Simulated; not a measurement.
# Si (P6/mmm): projected density of states in Python

Aim: a projected density of states, for Si (P6/mmm), run from a script.

Computed with an electronic-structure code through its Python package. Level of theory: DFT LDA, plane waves, PAW.

## Step 1: Starting point

Symmetry: P6/mmm, No. 191, hexagonal system. The conventional cell has a = 2.527 Å, b = 2.527 Å, c = 2.373 Å, α = 90.00°, β = 90.00°, γ = 120.00°. Si (site symmetry 6/mmm) has 8 Si at 2.37 to 2.53 Å as nearest neighbours.

The script reads POSCAR_si:

```text
Si
1.0
   2.52700000    0.00000000    0.00000000
  -1.26350000    2.18844620    0.00000000
   0.00000000    0.00000000    2.37300000
Si
1
Direct
   0.00000000    0.00000000    0.00000000
```

## Step 2: The code

Contents of pdos_si.py:

```python
'''Which atoms and shells make the states of Si.'''

from collections import Counter
import json

import dft as az
from ase.io import read
import numpy as np

FILLING = 'Marzari-Vanderbilt'
K_DENSITY = 4.5
EXTRA_BANDS = 8

atoms = read('POSCAR_si', format='vasp')
xtal = az.Crystal.from_ase(atoms)

job = (
    xtal.calculation()
    .occupations(FILLING)  # fractional filling near the Fermi level
    .basis(41 * az.Ry)
    .kpoints(density=K_DENSITY)  # sampling of the Brillouin zone
    .functional(az.Functional.LDA)
    .scf(extra_bands=EXTRA_BANDS)
    .density_of_states(projected=True, energy_step=0.1)  # states per eV and cell
)
outcome = job.run(events_out='events.ndjson')
summary = outcome.report
with open('events.ndjson') as stream:
    kinds = Counter(json.loads(line)['event'] for line in stream)
print('events:', {kind: kinds[kind] for kind in ('scf_iter', 'scf_done', 'notice', 'finished')})

dos = outcome.density_of_states()
energy = np.asarray(dos.energies_ev) - dos.fermi_ev
curves = {}
for site in outcome.projected_density_of_states().sites:
    for shell in site.shells:
        weight = sum(np.sum(curve.g_bin_mean_per_ev, axis=0) for curve in shell.curves)
        name = f'{site.species} {shell.label}'
        curves[name] = curves.get(name, 0) + weight

print('E-EF   ' + ' '.join(f'{name:>8s}' for name in curves))
for e in np.arange(-6, 4 + 0.1, 0.5):
    print(f'{e:5.1f}  ' + ' '.join(f'{np.interp(e, energy, g):8.3f}' for g in curves.values()))
```

## Step 3: The calls as engine input

The package turns the script's settings into the engine's input:

```yaml
crystal:
  lattice:
    - [2.527, 0.0, 0.0]
    - [-1.2635, 2.1884462, 0.0]
    - [0.0, 0.0, 2.373]
  atoms:
    - { symbol: Si, position: [0.0, 0.0, 0.0] }
basis:
  ecutwfc: 557.833418042754
kpoints:
  mp_grid:
    kspacing: 0.2222222222222222
hamiltonian:
  xc: lda
scf:
  n_extra_bands: 8
  occupations:
    method: cold
output:
  dos:
    de: 0.1
    projected: true
```

## Step 4: Running it

Started as:

```
> python pdos_si.py
```

Output:

```text
events: {'scf_iter': 5, 'scf_done': 1, 'notice': 2, 'finished': 1}
E-EF      Si 3S    Si 3P
 -6.0     0.088    0.221
 -5.5     0.083    0.227
 -5.0     0.083    0.240
 -4.5     0.087    0.258
 -4.0     0.081    0.283
 -3.5     0.075    0.300
 -3.0     0.072    0.348
 -2.5     0.067    0.396
 -2.0     0.058    0.346
 -1.5     0.050    0.312
 -1.0     0.050    0.221
 -0.5     0.060    0.236
  0.0     0.073    0.273
  0.5     0.067    0.251
  1.0     0.069    0.245
  1.5     0.062    0.243
  2.0     0.055    0.228
  2.5     0.068    0.212
  3.0     0.072    0.206
  3.5     0.071    0.207
  4.0     0.077    0.215
```

Run time: 3.8 s. Hardware: 1 thread of Arm Neoverse V1, shared host; peak memory 0.38 GiB.

## Step 5: Size and end state of the run

From the engine's report, whether the script printed it or not:

| item | value |
| --- | --- |
| SCF cycles in all | 5 |
| k-points solved | 147 |
| plane waves | 405 |
| bands | 10 |
| valence electrons | 4 |
| free energy (eV) | -608.36239 |
| Fermi level (eV) | 11.629 |
| lowest empty less highest filled level on the mesh, by band count (eV) | -11.969 |

## Step 6: The density of states that the run wrote

From dos.tsv among the run's results, states per cell in windows of 2 eV from the Fermi level (on a coarse mesh the curve is spiky, and it ends where the bands solved end):

| from | to | states |
| --- | --- | --- |
| -10 | -8 | 0.51 |
| -8 | -6 | 0.54 |
| -6 | -4 | 0.67 |
| -4 | -2 | 0.85 |
| -2 | 0 | 0.67 |
| 0 | 2 | 0.73 |
| 2 | 4 | 0.83 |
| 4 | 6 | 0.91 |
| 6 | 8 | 1.09 |

## Step 7: What came out

| quantity | value |
| --- | --- |
| free energy | -608.3624 eV |
| gap on the mesh | none |

What this shows: The mesh shows no gap. Caveats:
- The mesh is modest for a metal, so energies can be off by several to tens of meV an atom and pressures by half a GPa or more; differences at equal mesh fare better.
- This isn't the structure that Si takes at ambient conditions.
- Curves are summed over the cell's atoms. Only shells that the potentials hold have channels, so projections don't add up to the total, least of all where a shell is missing (p of most metals); heights and places of peaks move with the mesh.
- The density of states is complete only as far up as bands were computed.
